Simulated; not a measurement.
# C₆H₁₀O₂Sn: a spread of methods and bases

How do the results and run time of C₆H₁₀O₂Sn respond when the settings are drawn wide?

Computed with an electronic-structure code, Gaussian basis. Level: the settings change from run to run.

## 1. The molecule

The geometry comes from an earlier relaxation with PBE0-D4 in a triple-zeta def2 set; it is a stationary point, not always the lowest conformer. Sn takes a core potential in def2 sets; no spin-orbit term is included.

SMILES `CC1=CC(C)=[O+][Sn-]([CH3])[O]1`, 19 atoms, charge 0, spin multiplicity 1.

Atoms are counted from 1 here; the program's logs count them from 0.

Bond lengths: C1–C2 1.498 Å, C1–H10 1.093 Å, C1–H11 1.093 Å, C1–H12 1.089 Å, C2–C3 1.399 Å, C2–O9 1.267 Å, C3–C4 1.399 Å, C3–H13 1.081 Å, C4–C5 1.498 Å, C4–O6 1.267 Å, C5–H14 1.093 Å, C5–H15 1.089 Å, C5–H16 1.093 Å, O6–Sn7 2.167 Å, Sn7–C8 2.192 Å, Sn7–O9 2.167 Å, C8–H17 1.094 Å, C8–H18 1.092 Å and more. Angles: C2–C1–H10 109.0°, C2–C1–H11 108.9°, C2–C1–H12 112.6°, H10–C1–H11 107.0°, H10–C1–H12 109.6°, H11–C1–H12 109.5°, C1–C2–C3 119.0°, C1–C2–O9 114.9°, C3–C2–O9 126.1°, C2–C3–C4 126.2°, C2–C3–H13 116.8°, C4–C3–H13 116.8°, C3–C4–C5 119.0°, C3–C4–O6 126.1°, C5–C4–O6 114.9°, C4–C5–H14 108.9°, C4–C5–H15 112.6°, C4–C5–H16 109.0° and more.

## 2. PBEsol/def2-SVPD

Set apart from the defaults: charge -1, multiplicity 2, restricted open-shell orbitals, a grid of angular degree 11.

The input, in.yaml:

```yaml
crystal:
  periodic: [false, false, false]
  atoms:
    - {symbol: C, position_ang: [2.356185, -1.395036, -0.451741]}
    - {symbol: C, position_ang: [1.333393, -0.390235, -0.017692]}
    - {symbol: C, position_ang: [0.368053, 0.034168, -0.936310]}
    - {symbol: C, position_ang: [-0.592774, 1.028224, -0.725290]}
    - {symbol: C, position_ang: [-1.481479, 1.431607, -1.861783]}
    - {symbol: O, position_ang: [-0.788546, 1.659536, 0.356073]}
    - {symbol: Sn, position_ang: [0.048721, 1.217394, 2.304948]}
    - {symbol: C, position_ang: [-1.292366, -0.505656, 2.502856]}
    - {symbol: O, position_ang: [1.451907, 0.009960, 1.178984]}
    - {symbol: H, position_ang: [2.312565, -2.258333, 0.216419]}
    - {symbol: H, position_ang: [3.351284, -0.956498, -0.343711]}
    - {symbol: H, position_ang: [2.213358, -1.720984, -1.480697]}
    - {symbol: H, position_ang: [0.405828, -0.406440, -1.922383]}
    - {symbol: H, position_ang: [-1.333691, 2.494863, -2.066421]}
    - {symbol: H, position_ang: [-1.290364, 0.858196, -2.767360]}
    - {symbol: H, position_ang: [-2.523971, 1.305529, -1.560272]}
    - {symbol: H, position_ang: [-0.928450, -1.178567, 3.284441]}
    - {symbol: H, position_ang: [-1.355771, -1.059831, 1.563542]}
    - {symbol: H, position_ang: [-2.295583, -0.172200, 2.782996]}
basis:
  gaussian: {orbitals: def2-SVPD, final_grid: {core_spheres: 5, valence_spheres: 4, degree: 11}}
total_charge: -1
magnetization: {spin_polarized: false, initial_magnetization: 1}
hamiltonian: {xc: {name: PBEsol}}
output: {forces: true}
```

Started as:

```bash
dft run in.yaml --threads 4 --pin off --events-out ev --progress --plain --max-ram 46080MiB --backend cuda --devices 0, --max-vram 37GiB
```

Standard output (excerpt; [...] marks lines left out):

```text
Functional definition: PBEsol
  name "PBEsol"
  cite "Perdew et al., Phys. Rev. Lett. 100, 136406 (2008) doi:10.1103/PhysRevLett.100.136406"
  cite "Perdew, Burke & Ernzerhof, Phys. Rev. Lett. 77, 3865 (1996) doi:10.1103/PhysRevLett.77.3865"
  parent pbesol
[...]
2377 factors; their error is unknown
[...]
mean field -16244.85384501 eV, -596.9873676466 hartree, gradient 3.6e-5 eV, S^2 0.750000; 9 other end points of the search recorded, 0 dependent functions left out
[...]
reference -16244.85392082 eV, -596.9873704327 hartree; 43, 42 occupied and 235, 236 virtual orbitals, 2377 factors
Total energy: -16244.85392082 eV, -596.9873704327 hartree
Atom 0 at     2.356185    -1.395036    -0.451741 Å, force    -0.363458     0.466843     0.317175 eV/Å
Atom 1 at     1.333393    -0.390235    -0.017692 Å, force    -0.503762    -1.102588    -2.634472 eV/Å
Atom 2 at     0.368053     0.034168    -0.936310 Å, force    -0.022058     0.287900     0.637913 eV/Å
Atom 3 at    -0.592774     1.028224    -0.725290 Å, force     0.282008    -1.682964    -2.345068 eV/Å
Atom 4 at    -1.481479     1.431607    -1.861783 Å, force     0.340964    -0.051266     0.575360 eV/Å
Atom 5 at    -0.788546     1.659536     0.356073 Å, force    -0.442936     2.045582     2.329571 eV/Å
Atom 6 at     0.048721     1.217394     2.304948 Å, force     0.064794     0.000657    -0.175455 eV/Å
Atom 7 at    -1.292366    -0.505656     2.502856 Å, force     0.161976     0.300797     0.162320 eV/Å
Atom 8 at     1.451907     0.009960     1.178984 Å, force     0.860927     1.084351     2.808084 eV/Å
Atom 9 at     2.312565    -2.258333     0.216419 Å, force     0.168904    -0.884525     0.395760 eV/Å
Atom 10 at     3.351284    -0.956498    -0.343711 Å, force     0.671342     0.237761     0.082936 eV/Å
Atom 11 at     2.213358    -1.720984    -1.480697 Å, force    -0.091840    -0.183486    -0.627493 eV/Å
Atom 12 at     0.405828    -0.406440    -1.922383 Å, force     0.136129    -0.236297    -0.845248 eV/Å
Atom 13 at    -1.333691     2.494863    -2.066421 Å, force     0.043342     0.700303    -0.148964 eV/Å
Atom 14 at    -1.290364     0.858196    -2.767360 Å, force     0.130686    -0.348891    -0.544772 eV/Å
Atom 15 at    -2.523971     1.305529    -1.560272 Å, force    -0.981607    -0.035437    -0.026981 eV/Å
Atom 16 at    -0.928450    -1.178567     3.284441 Å, force     0.183526    -0.381563     0.471756 eV/Å
Atom 17 at    -1.355771    -1.059831     1.563542 Å, force    -0.061879    -0.395470    -0.625090 eV/Å
Atom 18 at    -2.295583    -0.172200     2.782996 Å, force    -0.577059     0.178292     0.192666 eV/Å
Dipole moment:    -0.051725    -0.009666     0.121689 e Å
```

It took 12 s on 1 × H100 (card shared with other runs) with 4 threads of AMD EPYC 7R13, shared host; peak host memory 0.91 GiB.

Largest force 3.132 eV/Å.

## 3. BLYP/STO-3G

Set apart from the defaults: high accuracy.

Edit in.yaml of step 2 so:

```diff
@@ -23,6 +23,4 @@
 basis:
-  gaussian: {orbitals: def2-SVPD, final_grid: {core_spheres: 5, valence_spheres: 4, degree: 11}}
-total_charge: -1
-magnetization: {spin_polarized: false, initial_magnetization: 1}
-hamiltonian: {xc: {name: PBEsol}}
-output: {forces: true}
+  gaussian: {orbitals: STO-3G}
+hamiltonian: {xc: {name: BLYP}}
+accuracy: high
```

Started as:

```bash
dft run in.yaml --threads 4 --pin off --events-out ev --progress --plain --max-ram 46080MiB --backend cpu
```

Standard output:

```text
Functional definition: BLYP
  name "BLYP"
  cite "Becke, Phys. Rev. A 38, 3098 (1988) doi:10.1103/PhysRevA.38.3098"
  cite "Lee, Yang & Parr, Phys. Rev. B 37, 785 (1988) doi:10.1103/PhysRevB.37.785"
  parameter beta = 0.0042
  parameter a = 0.04918
  parameter b = 0.132
  parameter c = 0.2533
  parameter d = 0.349
  exchange = b88_x(beta = beta)
  correlation = lyp_c(a = a, b = b, c = c, d = d)
1741 factors; integrals over basis functions are off by at most 5.7e-8 eV
mean field evaluation 1: about -172660.3443 eV, gradient 2.5e1 eV
mean field evaluation 2: about -172656.2566 eV, gradient 4.7e1 eV
mean field evaluation 4: about -172662.2222 eV, gradient 2.3e0 eV
mean field evaluation 8: about -172661.9713 eV, gradient 2.0e-1 eV
mean field evaluation 16: about -172661.9715 eV, gradient 6.1e-5 eV
mean field -172661.97152068 eV, -6345.2104188972 hartree, gradient 5.7e-8 eV, S^2 0.000000; 0 other end points of the search recorded, 0 dependent functions left out
reference -172661.97158887 eV, -6345.2104214032 hartree; 56, 56 occupied and 21, 21 virtual orbitals, 1741 factors
Total energy: -172661.97158887 eV, -6345.2104214032 hartree
```

Run time: 3.2 s. Hardware: 4 threads of AMD EPYC 7R13, shared host; peak memory 0.3 GiB.

## 4. CCSD/def2-TZVP

Set apart from the defaults: a grid of angular degree 47, correlated electrons set to outside_noble_gas.

Edit in.yaml of step 3 so:

```diff
@@ -23,4 +23,4 @@
 basis:
-  gaussian: {orbitals: STO-3G}
-hamiltonian: {xc: {name: BLYP}}
-accuracy: high
+  gaussian: {orbitals: def2-TZVP, final_grid: {core_spheres: 20, valence_spheres: 16, degree: 47}}
+hamiltonian: {xc: {name: HF}}
+correlation: {method: ccsd, electrons: outside_noble_gas}
```

Started as:

```bash
dft run in.yaml --threads 4 --pin off --events-out ev --progress --plain --max-ram 46080MiB --backend cuda --devices 0, --max-vram 37GiB
```

Standard output (excerpt; [...] marks lines left out):

```text
Functional definition: HF
  name "HF"
  cite "Fock, Z. Phys. 61, 126 (1930) doi:10.1007/BF01340294"
  parent pbe
[...]
2579 factors; integrals over basis functions are off by at most 1.2e-3 eV
[...]
mean field -16226.33040807 eV, -596.3066438948 hartree, gradient 2.1e-6 eV, S^2 0.000000; 0 other end points of the search recorded, 0 dependent functions left out
17 core orbitals not correlated, not the lowest: weight in the atoms' cores, before any rotation towards them, 0.933 or more for the frozen orbitals, at most 0.077 for the correlated occupied ones
reference -16226.33040807 eV, -596.3066438948 hartree; 25, 25 occupied and 316, 316 virtual orbitals, 2579 factors
second order -41.29634581 eV of doubles, -0.00000000 eV of singles
cycle   1  -41.42968273 eV  change   -1.3e-1 eV  update   1.7e-1
[...]
cycle  10  -42.80872832 eV  change   -2.8e-6 eV  update   4.9e-5
Total energy: -16269.13913639 eV, -597.8798356436 hartree
```

Run time: 4.2 s. Hardware: 1 × H100 (card shared with other runs) with 4 threads of AMD EPYC 7R13, shared host; peak host memory 0.92 GiB.

T1 0.016.

## 5. r2SCANh/def2-SVPD

Options: density fitting with def2-universal-jkfit, a point charge of 2.00 e beside it, high accuracy.

Edit in.yaml of step 4 so:

```diff
@@ -23,4 +23,5 @@
 basis:
-  gaussian: {orbitals: def2-TZVP, final_grid: {core_spheres: 20, valence_spheres: 16, degree: 47}}
-hamiltonian: {xc: {name: HF}}
-correlation: {method: ccsd, electrons: outside_noble_gas}
+  gaussian: {orbitals: def2-SVPD, fitting: {mean_field: def2-universal-jkfit}, point_charges: [{charge: 2.00, position_ang: [6.630, 0.128, 0.731]}]}
+hamiltonian: {xc: {name: r2SCANh}}
+accuracy: high
+output: {forces: true}
```

The command is unchanged.

Standard output (excerpt; [...] marks lines left out):

```text
Functional definition: r2SCANh
  name "r2SCANh"
  cite "Bursch, Neugebauer, Ehlert & Grimme, J. Chem. Phys. 156, 134105 (2022) doi:10.1063/5.0086040"
  cite "Furness, Kaplan, Ning, Perdew & Sun, J. Phys. Chem. Lett. 11, 8208 (2020) doi:10.1021/acs.jpclett.0c02405"
  cite "Furness, Kaplan, Ning, Perdew & Sun, J. Phys. Chem. Lett. 11, 9248 (2020) doi:10.1021/acs.jpclett.0c03077"
  parent r2scan
[...]
1002 factors; integrals over basis functions are off by at most 2.3e-1 eV
[...]
mean field -16300.62385681 eV, -599.0368777779 hartree, gradient 5.8e-8 eV, S^2 0.000000; 0 other end points of the search recorded, 0 dependent functions left out
[...]
reference -16300.62385821 eV, -599.0368778295 hartree; 42, 42 occupied and 236, 236 virtual orbitals, 1002 factors
Total energy: -16300.62385821 eV, -599.0368778295 hartree
[...]
Atom 9 at     2.312565    -2.258333     0.216419 Å, force    -0.003022    -0.174321     0.092907 eV/Å
Atom 10 at     3.351284    -0.956498    -0.343711 Å, force     0.665055     0.319902     0.045111 eV/Å
Atom 11 at     2.213358    -1.720984    -1.480697 Å, force     0.091395    -0.077272    -0.178463 eV/Å
Atom 12 at     0.405828    -0.406440    -1.922383 Å, force    -0.030900    -0.105661    -0.215171 eV/Å
Atom 13 at    -1.333691     2.494863    -2.066421 Å, force    -0.012117     0.179487    -0.008248 eV/Å
Atom 14 at    -1.290364     0.858196    -2.767360 Å, force    -0.001640    -0.078739    -0.151045 eV/Å
Atom 15 at    -2.523971     1.305529    -1.560272 Å, force    -0.158746     0.001575     0.065119 eV/Å
Atom 16 at    -0.928450    -1.178567     3.284441 Å, force     0.035273    -0.125965     0.132432 eV/Å
Atom 17 at    -1.355771    -1.059831     1.563542 Å, force    -0.035257    -0.117658    -0.198730 eV/Å
Atom 18 at    -2.295583    -0.172200     2.782996 Å, force    -0.156086     0.023273     0.028656 eV/Å
Dipole moment:    -0.944120    -0.129530    -0.588489 e Å
```

Wall time 3.1 s (1 × H100 (card shared with other runs) with 4 threads of AMD EPYC 7R13, shared host); peak host memory 1 GiB.

Largest force 1.266 eV/Å, dipole 5.38 D.

## 6. RPBE/def2-mTZVPP

Set apart from the defaults: density fitting with def2-universal-jkfit, a grid of angular degree 11, finite nuclei, D3(BJ) dispersion.

Edit in.yaml of step 5 so:

```diff
@@ -23,5 +23,4 @@
 basis:
-  gaussian: {orbitals: def2-SVPD, fitting: {mean_field: def2-universal-jkfit}, point_charges: [{charge: 2.00, position_ang: [6.630, 0.128, 0.731]}]}
-hamiltonian: {xc: {name: r2SCANh}}
-accuracy: high
+  gaussian: {orbitals: def2-mTZVPP, fitting: {mean_field: def2-universal-jkfit}, final_grid: {core_spheres: 5, valence_spheres: 4, degree: 11}, nuclear_model: gaussian}
+hamiltonian: {xc: {name: RPBE}, dispersion: d3bj}
 output: {forces: true}
```

Started as:

```bash
dft run in.yaml --threads 4 --pin off --events-out ev --progress --plain --max-ram 46080MiB --backend cpu
```

Standard output (excerpt; [...] marks lines left out):

```text
Functional definition: RPBE
  name "RPBE"
  cite "Hammer, Hansen & Nørskov, Phys. Rev. B 59, 7413 (1999) doi:10.1103/PhysRevB.59.7413"
  cite "Perdew, Burke & Ernzerhof, Phys. Rev. Lett. 77, 3865 (1996) doi:10.1103/PhysRevLett.77.3865"
[...]
1002 factors; integrals over basis functions are off by at most 8.7e-1 eV
[...]
mean field -16317.49070912 eV, -599.6567231678 hartree, gradient 4.6e-5 eV, S^2 0.000000; 0 other end points of the search recorded, 0 dependent functions left out
[...]
reference -16317.49074640 eV, -599.6567245378 hartree; 42, 42 occupied and 206, 206 virtual orbitals, 1002 factors
Total energy: -16320.07117397 eV, -599.7515535019 hartree
Atom 0 at     2.356185    -1.395036    -0.451741 Å, force     0.197707     0.089968    -0.035791 eV/Å
Atom 1 at     1.333393    -0.390235    -0.017692 Å, force    -0.231949    -0.209738    -0.604963 eV/Å
[...]
Atom 9 at     2.312565    -2.258333     0.216419 Å, force     0.055752    -0.380012     0.109503 eV/Å
Atom 10 at     3.351284    -0.956498    -0.343711 Å, force     0.144176     0.114038     0.075725 eV/Å
Atom 11 at     2.213358    -1.720984    -1.480697 Å, force    -0.004946    -0.087898    -0.304738 eV/Å
Atom 12 at     0.405828    -0.406440    -1.922383 Å, force     0.089884    -0.050824    -0.347544 eV/Å
Atom 13 at    -1.333691     2.494863    -2.066421 Å, force     0.039279     0.191209     0.036565 eV/Å
Atom 14 at    -1.290364     0.858196    -2.767360 Å, force     0.057147    -0.134185    -0.281560 eV/Å
Atom 15 at    -2.523971     1.305529    -1.560272 Å, force    -0.392492    -0.049350    -0.054933 eV/Å
Atom 16 at    -0.928450    -1.178567     3.284441 Å, force     0.066835    -0.092580     0.177090 eV/Å
Atom 17 at    -1.355771    -1.059831     1.563542 Å, force    -0.085466    -0.239086    -0.247102 eV/Å
Atom 18 at    -2.295583    -0.172200     2.782996 Å, force    -0.171718     0.083066     0.089293 eV/Å
Dipole moment:     0.031283    -0.200374    -0.486899 e Å
```

Wall time 1.9 s (4 threads of AMD EPYC 7R13, shared host); peak memory 0.45 GiB.

Largest force 1.061 eV/Å, dipole 2.53 D.

## 7. B3LYP5/ANO-RCC-VTZP

Set apart from the defaults: atoms shaken by 0.15 Å.

The input, in.yaml:

```yaml
crystal:
  periodic: [false, false, false]
  atoms:
    - {symbol: C, position_ang: [2.300877, -1.280529, -0.438315]}
    - {symbol: C, position_ang: [1.434429, -0.268307, 0.117908]}
    - {symbol: C, position_ang: [0.416465, 0.333417, -1.043800]}
    - {symbol: C, position_ang: [-0.607879, 1.104500, -0.724494]}
    - {symbol: C, position_ang: [-1.404324, 1.517792, -1.914314]}
    - {symbol: O, position_ang: [-0.580426, 1.765330, 0.073427]}
    - {symbol: Sn, position_ang: [-0.007336, 1.390279, 2.428573]}
    - {symbol: C, position_ang: [-1.311898, -0.492832, 2.523080]}
    - {symbol: O, position_ang: [1.624555, -0.070139, 1.515849]}
    - {symbol: H, position_ang: [2.174597, -2.333777, 0.150996]}
    - {symbol: H, position_ang: [3.085500, -1.006649, -0.621950]}
    - {symbol: H, position_ang: [2.335251, -1.686664, -1.725626]}
    - {symbol: H, position_ang: [0.416645, -0.466159, -2.028288]}
    - {symbol: H, position_ang: [-1.224817, 2.641313, -2.216831]}
    - {symbol: H, position_ang: [-1.466183, 0.857788, -2.979984]}
    - {symbol: H, position_ang: [-2.440456, 1.047567, -1.676956]}
    - {symbol: H, position_ang: [-0.840002, -1.093995, 3.170649]}
    - {symbol: H, position_ang: [-1.537047, -1.109627, 1.688272]}
    - {symbol: H, position_ang: [-2.636610, -0.349454, 2.568822]}
basis:
  gaussian: {orbitals: ANO-RCC-VTZP}
hamiltonian: {xc: {name: B3LYP5}}
output: {forces: true}
```

Started as:

```bash
dft run in.yaml --threads 4 --pin off --events-out ev --progress --plain --max-ram 46080MiB --backend cuda --devices 0, --max-vram 37GiB
```

Standard output (excerpt; [...] marks lines left out):

```text
Functional definition: B3LYP5
  name "B3LYP5"
  cite "Stephens, Devlin, Chabalowski & Frisch, J. Phys. Chem. 98, 11623 (1994) doi:10.1021/j100096a001"
  cite "Becke, Phys. Rev. A 38, 3098 (1988) doi:10.1103/PhysRevA.38.3098"
  cite "Lee, Yang & Parr, Phys. Rev. B 37, 785 (1988) doi:10.1103/PhysRevB.37.785"
  cite "Vosko, Wilk & Nusair, Can. J. Phys. 58, 1200 (1980) doi:10.1139/p80-159"
[...]
3049 factors; their error is unknown
[...]
mean field -178541.07486244 eV, -6561.2634817075 hartree, gradient 2.8e-5 eV, S^2 0.000000; 0 other end points of the search recorded, 0 dependent functions left out
[...]
reference -178541.07531394 eV, -6561.2634982999 hartree; 56, 56 occupied and 392, 392 virtual orbitals, 3049 factors
Total energy: -178541.07531394 eV, -6561.2634982999 hartree
Relativity: scalar
[...]
Atom 9 at     2.174597    -2.333777     0.150996 Å, force     0.859149     2.683781    -1.175229 eV/Å
Atom 10 at     3.085500    -1.006649    -0.621950 Å, force    15.869564     5.106135    -1.469842 eV/Å
Atom 11 at     2.335251    -1.686664    -1.725626 Å, force    -1.699717     1.232363     3.230650 eV/Å
Atom 12 at     0.416645    -0.466159    -2.028288 Å, force     0.065997     2.642812     3.137962 eV/Å
Atom 13 at    -1.224817     2.641313    -2.216831 Å, force    -1.074222    -2.229160     0.999553 eV/Å
Atom 14 at    -1.466183     0.857788    -2.979984 Å, force     1.496553     1.616024     2.607075 eV/Å
Atom 15 at    -2.440456     1.047567    -1.676956 Å, force     0.610710     2.279775     0.066345 eV/Å
Atom 16 at    -0.840002    -1.093995     3.170649 Å, force     0.992074    -2.157486     3.130869 eV/Å
Atom 17 at    -1.537047    -1.109627     1.688272 Å, force     1.128016    -0.364877    -1.626443 eV/Å
Atom 18 at    -2.636610    -0.349454     2.568822 Å, force     3.740731     0.068811     1.328583 eV/Å
Dipole moment:    -0.060160    -0.006084     0.033763 e Å
```

Wall time 8.5 s (1 × H100 (card shared with other runs) with 4 threads of AMD EPYC 7R13, shared host); peak host memory 1.8 GiB.

Largest force 31.414 eV/Å, dipole 0.33 D.

## 8. HSE06/STO-3G

This run has atoms shaken by 0.03 Å, a grid of angular degree 47, D4 dispersion.

The input, in.yaml:

```yaml
crystal:
  periodic: [false, false, false]
  atoms:
    - {symbol: C, position_ang: [2.349900, -1.379567, -0.450829]}
    - {symbol: C, position_ang: [1.305666, -0.420535, -0.032877]}
    - {symbol: C, position_ang: [0.363320, 0.026574, -0.964737]}
    - {symbol: C, position_ang: [-0.599485, 1.057677, -0.733878]}
    - {symbol: C, position_ang: [-1.471255, 1.450215, -1.826590]}
    - {symbol: O, position_ang: [-0.781227, 1.662564, 0.321739]}
    - {symbol: Sn, position_ang: [0.106709, 1.197656, 2.341707]}
    - {symbol: C, position_ang: [-1.325435, -0.521914, 2.514495]}
    - {symbol: O, position_ang: [1.457750, -0.008466, 1.222135]}
    - {symbol: H, position_ang: [2.302934, -2.256758, 0.257011]}
    - {symbol: H, position_ang: [3.369829, -0.950466, -0.386582]}
    - {symbol: H, position_ang: [2.226672, -1.759364, -1.473437]}
    - {symbol: H, position_ang: [0.385417, -0.427854, -1.958902]}
    - {symbol: H, position_ang: [-1.367118, 2.473528, -2.088809]}
    - {symbol: H, position_ang: [-1.293928, 0.883652, -2.802897]}
    - {symbol: H, position_ang: [-2.508551, 1.289110, -1.561036]}
    - {symbol: H, position_ang: [-0.918768, -1.160581, 3.314147]}
    - {symbol: H, position_ang: [-1.327262, -1.078075, 1.571798]}
    - {symbol: H, position_ang: [-2.279791, -0.191030, 2.803363]}
basis:
  gaussian: {orbitals: STO-3G, final_grid: {core_spheres: 20, valence_spheres: 16, degree: 47}}
hamiltonian: {xc: {name: HSE06}, dispersion: d4}
```

Started as:

```bash
dft run in.yaml --threads 4 --pin off --events-out ev --progress --plain --max-ram 46080MiB --backend cpu
```

Standard output (excerpt; [...] marks lines left out):

```text
Functional definition: HSE06
  name "HSE06"
  cite "Heyd, Scuseria & Ernzerhof, J. Chem. Phys. 118, 8207 (2003) doi:10.1063/1.1564060"
  cite "Krukau, Vydrov, Izmaylov & Scuseria, J. Chem. Phys. 125, 224106 (2006) doi:10.1063/1.2404663"
  cite "Heyd & Scuseria, J. Chem. Phys. 120, 7274 (2004) doi:10.1063/1.1668634"
  cite "Ernzerhof & Perdew, J. Chem. Phys. 109, 3313 (1998) doi:10.1063/1.476928"
  cite "Perdew, Burke & Ernzerhof, Phys. Rev. Lett. 77, 3865 (1996) doi:10.1103/PhysRevLett.77.3865"
  parent pbe
[...]
  # The whole range is PBE's own exchange, as in plane waves. The composition of these papers is wPBEh.
[...]
1082 factors; integrals over basis functions are off by at most 4.8e-5 eV
123 factors; integrals over basis functions are off by at most 1.9e-7 eV
[...]
mean field -172652.73465813 eV, -6344.8709704594 hartree, gradient 7.9e-5 eV, S^2 0.000000; 0 other end points of the search recorded, 0 dependent functions left out
reference -172652.73469295 eV, -6344.8709717391 hartree; 56, 56 occupied and 21, 21 virtual orbitals, 1082 factors
Total energy: -172653.18343137 eV, -6344.8874625718 hartree
```

It took 2.2 s on 4 threads of AMD EPYC 7R13, shared host; peak memory 0.36 GiB.

[end of part 1 of 2]
